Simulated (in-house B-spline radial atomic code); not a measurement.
**No⁸⁴⁺: binding energies from hole states**

Wanted: ΔSCF binding energies of No⁸⁴⁺.

Method: Dirac-Hartree-Fock, average of configuration, Fermi nucleus, basis-set limit. Code: in-house B-spline radial atomic code version 1.

### 1 The atom as given

| Quantity | Value |
| --- | --- |
| element | nobelium (Z = 102) |
| charge | +84 |
| electrons | 18 |
| configuration | [Ne] 3s2 3p6 |
| Hamiltonian | Dirac-Coulomb |
| nucleus | Fermi, rms radius 5.899 fm |

Outer shells as boxes (Hund's rule):

[Ne] 3s2 3p6
```
[Ne] core
3s [↑↓]
3p [↑↓][↑↓][↑↓]
```

The run's settings:

```ini
Z = 102
electrons = 18.0
configuration = [Ne] 3s2 3p6
hamiltonian = dirac
method = hf
spin_polarised = False
nucleus = fermi
rms_radius = 5.8989240695087215
mass_number = 259
atomic_mass = 259.100998364
speed_of_light = 137.035999084
```

This reference run was done before. Its total energy is -27401.443467 hartree, and its levels are (the highest eight at most):

```
orbital  occupation  energy (eV)  <r> (bohr)
  1s1/2           2    -158365.6     0.01162
  2s1/2           2     -37197.5     0.04746
  2p1/2           2     -36300.7     0.03778
  2p3/2           4     -29708.5     0.04912
  3s1/2           2     -14577.1      0.1191
  3p1/2           2     -14212.1      0.1105
  3p3/2           4     -12442.5      0.1280
```

### 2 The 1s hole

Settings: those of step 1 with these lines changed.

```diff
@@ -1,4 +1,4 @@
 Z = 102
-electrons = 18.0
-configuration = [Ne] 3s2 3p6
+electrons = 17.0
+configuration = 1s1 2s2 2p6 3s2 3p6
 hamiltonian = dirac
```

Results of the run (chosen fields of its result record, rounded):

```text
status: converged
iterations: 7
energy [hartree]: {"total": -21583.3196928, "kinetic": 29617.4005386, "nuclear": -52869.5788323, "coulomb": 1851.60129093, "exact_exchange": -182.742690112}
breit [hartree]: {"gaunt": 22.46764, "retardation": -2.622793, "frequency_dependence": -0.8167927}
qed [hartree]: {"self_energy": 33.89729, "uehling": -9.826874, "wichmann_kroll": 0.5804173}
recoil [hartree]: 0.03374668
total_with_corrections [hartree]: -21539.6070571
orbitals [hartree, bohr; first row names the columns]:
  - ["name", "occ", "eps", "<r>"]
  - ["1s1/2", 1.0, -5900.0363, 0.011597]
  - ["2s1/2", 2.0, -1392.388, 0.047048]
  - ["2p1/2", 2.0, -1366.5389, 0.037263]
  - ["2p3/2", 4.0, -1115.2957, 0.04863]
  - ["3s1/2", 2.0, -547.0079, 0.11792]
  - ["3p1/2", 2.0, -535.23502, 0.10905]
  - ["3p3/2", 4.0, -467.72564, 0.12653]
sum_r [bohr^k]: {"-1": 518.5461, "1": 1.334802, "2": 0.1551324}
energy_minus_base [hartree]: 5818.12377
energy_minus_base_with_corrections [hartree]: 5778.8745
```

Wall time 0.14 s (1 thread, shared host).

energy_minus_base is the energy less that of the reference run.

### 3 The 2s hole

Settings: those of step 2 with these lines changed.

```diff
@@ -2,3 +2,3 @@
 electrons = 17.0
-configuration = 1s1 2s2 2p6 3s2 3p6
+configuration = 1s2 2s1 2p6 3s2 3p6
 hamiltonian = dirac
```

Result record:

```text
status: converged
iterations: 7
energy [hartree]: {"total": -26034.8377908, "kinetic": 35935.4722096, "nuclear": -63772.114554, "coulomb": 2041.64286014, "exact_exchange": -239.838306546}
breit [hartree]: {"gaunt": 47.17113, "retardation": -4.314642, "frequency_dependence": -1.612949}
qed [hartree]: {"self_energy": 49.82185, "uehling": -14.83001, "wichmann_kroll": 0.8808081}
recoil [hartree]: 0.03515657
total_with_corrections [hartree]: -25957.6864499
orbitals [hartree, bohr; first row names the columns]:
  - ["name", "occ", "eps", "<r>"]
  - ["1s1/2", 2.0, -5845.1112, 0.011617]
  - ["2s1/2", 1.0, -1385.509, 0.047407]
  - ["2p1/2", 2.0, -1352.6709, 0.037617]
  - ["2p3/2", 4.0, -1108.0098, 0.048908]
  - ["3s1/2", 2.0, -544.86779, 0.11828]
  - ["3p1/2", 2.0, -532.52663, 0.10963]
  - ["3p3/2", 4.0, -466.28297, 0.12693]
sum_r [bohr^k]: {"-1": 625.541, "1": 1.305045, "2": 0.1538496}
energy_minus_base [hartree]: 1366.60568
energy_minus_base_with_corrections [hartree]: 1360.7951
```

Run time: 0.14 s. Hardware: 1 thread, shared host.

### 4 The 2p1/2 hole

In configurations, a minus sign after the shell means j = l − 1/2 and a plus sign j = l + 1/2; the count of electrons follows.

Settings: those of step 3 with these lines changed.

```diff
@@ -2,3 +2,3 @@
 electrons = 17.0
-configuration = 1s2 2s1 2p6 3s2 3p6
+configuration = 1s2 2s2 2p-1 2p+4 3s2 3p6
 hamiltonian = dirac
```

Result record:

```text
status: converged
iterations: 7
energy [hartree]: {"total": -26067.945342, "kinetic": 35987.3248772, "nuclear": -63823.350033, "coulomb": 2008.91510834, "exact_exchange": -240.835294531}
breit [hartree]: {"gaunt": 45.00357, "retardation": -4.192877, "frequency_dependence": -1.628967}
qed [hartree]: {"self_energy": 52.7803, "uehling": -15.70604, "wichmann_kroll": 0.9255062}
recoil [hartree]: 0.03825221
total_with_corrections [hartree]: -25990.7255906
orbitals [hartree, bohr; first row names the columns]:
  - ["name", "occ", "eps", "<r>"]
  - ["1s1/2", 2.0, -5852.1308, 0.011607]
  - ["2s1/2", 2.0, -1385.6292, 0.047266]
  - ["2p1/2", 1.0, -1357.4549, 0.037713]
  - ["2p3/2", 4.0, -1110.934, 0.048826]
  - ["3s1/2", 2.0, -545.5896, 0.11822]
  - ["3p1/2", 2.0, -532.5071, 0.1095]
  - ["3p3/2", 4.0, -466.74031, 0.12681]
sum_r [bohr^k]: {"-1": 626.0661, "1": 1.313452, "2": 0.1544714}
energy_minus_base [hartree]: 1333.49812
energy_minus_base_with_corrections [hartree]: 1327.75596
```

It took 0.14 s on 1 thread, shared host.

### 5 The 2p3/2 hole

Settings: those of step 4 with these lines changed.

```diff
@@ -2,3 +2,3 @@
 electrons = 17.0
-configuration = 1s2 2s2 2p-1 2p+4 3s2 3p6
+configuration = 1s2 2s2 2p-2 2p+3 3s2 3p6
 hamiltonian = dirac
```

Result record:

```text
status: converged
iterations: 7
energy [hartree]: {"total": -26310.022446, "kinetic": 36984.6169196, "nuclear": -65098.7613965, "coulomb": 2051.10509764, "exact_exchange": -246.983066706}
breit [hartree]: {"gaunt": 47.48343, "retardation": -4.169353, "frequency_dependence": -1.233978}
qed [hartree]: {"self_energy": 52.96475, "uehling": -15.92408, "wichmann_kroll": 0.940958}
recoil [hartree]: 0.03661455
total_with_corrections [hartree]: -26229.9240961
orbitals [hartree, bohr; first row names the columns]:
  - ["name", "occ", "eps", "<r>"]
  - ["1s1/2", 2.0, -5843.2452, 0.011613]
  - ["2s1/2", 2.0, -1383.2178, 0.04732]
  - ["2p1/2", 2.0, -1353.173, 0.037636]
  - ["2p3/2", 3.0, -1109.0514, 0.049066]
  - ["3s1/2", 2.0, -545.0976, 0.11832]
  - ["3p1/2", 2.0, -532.46234, 0.10965]
  - ["3p3/2", 4.0, -466.08861, 0.12684]
sum_r [bohr^k]: {"-1": 638.5736, "1": 1.303648, "2": 0.1537119}
energy_minus_base [hartree]: 1091.42102
energy_minus_base_with_corrections [hartree]: 1088.55746
```

Run time: 0.14 s. Hardware: 1 thread, shared host.

### 6 The 3s hole

Settings: those of step 5 with these lines changed.

```diff
@@ -2,3 +2,3 @@
 electrons = 17.0
-configuration = 1s2 2s2 2p-2 2p+3 3s2 3p6
+configuration = 1s2 2s2 2p6 3s1 3p6
 hamiltonian = dirac
```

Result record:

```text
status: converged
iterations: 7
energy [hartree]: {"total": -26865.7924342, "kinetic": 37336.3931165, "nuclear": -66104.841091, "coulomb": 2162.31355719, "exact_exchange": -259.658016987}
breit [hartree]: {"gaunt": 49.86807, "retardation": -4.530543, "frequency_dependence": -1.584085}
qed [hartree]: {"self_energy": 52.39619, "uehling": -15.61497, "wichmann_kroll": 0.9244338}
recoil [hartree]: 0.0363387
total_with_corrections [hartree]: -26784.2969993
orbitals [hartree, bohr; first row names the columns]:
  - ["name", "occ", "eps", "<r>"]
  - ["1s1/2", 2.0, -5831.0751, 0.011617]
  - ["2s1/2", 2.0, -1376.1219, 0.047459]
  - ["2p1/2", 2.0, -1343.8865, 0.037751]
  - ["2p3/2", 4.0, -1101.141, 0.049074]
  - ["3s1/2", 1.0, -543.18011, 0.11869]
  - ["3p1/2", 2.0, -529.2474, 0.11014]
  - ["3p3/2", 4.0, -463.68275, 0.12752]
sum_r [bohr^k]: {"-1": 648.4296, "1": 1.238978, "2": 0.1415833}
energy_minus_base [hartree]: 535.651033
energy_minus_base_with_corrections [hartree]: 534.184554
```

Run time: 0.14 s. Hardware: 1 thread, shared host.

### 7 The 3p1/2 hole

Settings: those of step 6 with these lines changed.

```diff
@@ -2,3 +2,3 @@
 electrons = 17.0
-configuration = 1s2 2s2 2p6 3s1 3p6
+configuration = 1s2 2s2 2p6 3s2 3p-1 3p+4
 hamiltonian = dirac
```

Result record:

```text
status: converged
iterations: 7
energy [hartree]: {"total": -26879.2206663, "kinetic": 37356.7531909, "nuclear": -66126.2670168, "coulomb": 2151.53989652, "exact_exchange": -261.246736941}
breit [hartree]: {"gaunt": 49.34082, "retardation": -4.492619, "frequency_dependence": -1.604251}
qed [hartree]: {"self_energy": 53.13631, "uehling": -15.83891, "wichmann_kroll": 0.9355579}
recoil [hartree]: 0.03745138
total_with_corrections [hartree]: -26797.7063093
orbitals [hartree, bohr; first row names the columns]:
  - ["name", "occ", "eps", "<r>"]
  - ["1s1/2", 2.0, -5832.6889, 0.011615]
  - ["2s1/2", 2.0, -1377.1895, 0.047411]
  - ["2p1/2", 2.0, -1344.2007, 0.037783]
  - ["2p3/2", 4.0, -1101.9107, 0.04906]
  - ["3s1/2", 2.0, -542.65823, 0.11872]
  - ["3p1/2", 1.0, -530.3705, 0.11004]
  - ["3p3/2", 4.0, -464.35991, 0.12742]
sum_r [bohr^k]: {"-1": 648.6456, "1": 1.247028, "2": 0.1434433}
energy_minus_base [hartree]: 522.222801
energy_minus_base_with_corrections [hartree]: 520.775244
```

Run time: 0.15 s. Hardware: 1 thread, shared host.

### 8 The 3p3/2 hole

Settings: those of step 7 with these lines changed.

```diff
@@ -2,3 +2,3 @@
 electrons = 17.0
-configuration = 1s2 2s2 2p6 3s2 3p-1 3p+4
+configuration = 1s2 2s2 2p6 3s2 3p-2 3p+3
 hamiltonian = dirac
```

Result record:

```text
status: converged
iterations: 7
energy [hartree]: {"total": -26944.2314707, "kinetic": 37624.1630387, "nuclear": -66475.9694773, "coulomb": 2170.44736848, "exact_exchange": -262.872400567}
breit [hartree]: {"gaunt": 49.92099, "retardation": -4.486177, "frequency_dependence": -1.478415}
qed [hartree]: {"self_energy": 53.19181, "uehling": -15.90572, "wichmann_kroll": 0.940195}
recoil [hartree]: 0.0368824
total_with_corrections [hartree]: -26862.0119091
orbitals [hartree, bohr; first row names the columns]:
  - ["name", "occ", "eps", "<r>"]
  - ["1s1/2", 2.0, -5830.2415, 0.011616]
  - ["2s1/2", 2.0, -1375.9801, 0.047429]
  - ["2p1/2", 2.0, -1343.477, 0.037753]
  - ["2p3/2", 4.0, -1100.5629, 0.04912]
  - ["3s1/2", 2.0, -542.12629, 0.11876]
  - ["3p1/2", 2.0, -529.38976, 0.11017]
  - ["3p3/2", 3.0, -463.99186, 0.12747]
sum_r [bohr^k]: {"-1": 652.0752, "1": 1.230355, "2": 0.1389929}
energy_minus_base [hartree]: 457.211996
energy_minus_base_with_corrections [hartree]: 456.469644
```

It took 0.18 s on 1 thread, shared host.

Radial density 4πr²n(r) and radial functions P(r) = rR(r):

```
r (bohr)      4πr²n    3s1/2    3p3/2
0.000862      34.18   0.7453   0.0142
 0.00120      50.06   0.8900   0.0258
 0.00166      70.69   1.0378   0.0460
 0.00231      96.61   1.1784   0.0820
 0.00321      125.1   1.2795   0.1441
 0.00446      151.0   1.2958   0.2484
 0.00620      166.4   1.1623   0.4174
 0.00861      164.8   0.8061   0.6748
  0.0120      149.6   0.1669   1.0385
  0.0166      140.9  -0.6897   1.4645
  0.0231      158.0  -1.5655   1.8405
  0.0321      181.6  -1.9577   1.8797
  0.0446      157.3  -1.2975   1.2134
  0.0620      93.21   0.5349  -0.3213
  0.0861      71.67   2.5758  -2.1703
   0.120      71.89   3.2321  -3.0888
   0.166      33.00   2.1205  -2.3600
   0.231      4.350   0.6904  -0.9426
   0.321     0.1156   0.0936  -0.1674
   0.446  0.0003590   0.0039  -0.0100
```

Clear maxima of the radial density (full grid of the record): 0.0073, 0.032, 0.10 bohr.

X-ray form factor of the spherical density:

```
sinθ/λ (1/Å)  f (electrons)
           0         17.000
         0.1         16.990
         0.2         16.959
         0.3         16.908
         0.4         16.837
         0.6         16.638
         0.8         16.365
           1         16.026
         1.4         15.177
         1.8         14.165
         2.5         12.227
           4          8.637
           6          6.132
```

### 9 What the holes cost

| hole | ΔSCF (eV) | with Breit, QED, recoil (eV) | −ε of the parent (eV) | −ε less ΔSCF (eV) |
| --- | --- | --- | --- | --- |
| 1s | 158319.2 | 157251.2 | 158365.6 | 46.37 |
| 2s | 37187.2 | 37029.1 | 37197.5 | 10.24 |
| 2p1/2 | 36286.3 | 36130.1 | 36300.7 | 14.40 |
| 2p3/2 | 29699.1 | 29621.2 | 29708.5 | 9.39 |
| 3s | 14575.8 | 14535.9 | 14577.1 | 1.28 |
| 3p1/2 | 14210.4 | 14171.0 | 14212.1 | 1.73 |
| 3p3/2 | 12441.4 | 12421.2 | 12442.5 | 1.12 |

**Reading.** Relaxation of the remaining electrons brings each binding energy under −ε, by 46.4 eV for 1s and 1.12 eV for 3p3/2. The difference of the 1s and 2p3/2 holes gives a Kα1 line at 127630.0 eV for this charge state (with Breit, QED and recoil). The spin-orbit splitting of the 2p hole is 6508.92 eV with those corrections. Values are for the free ion, measured from the vacuum level.
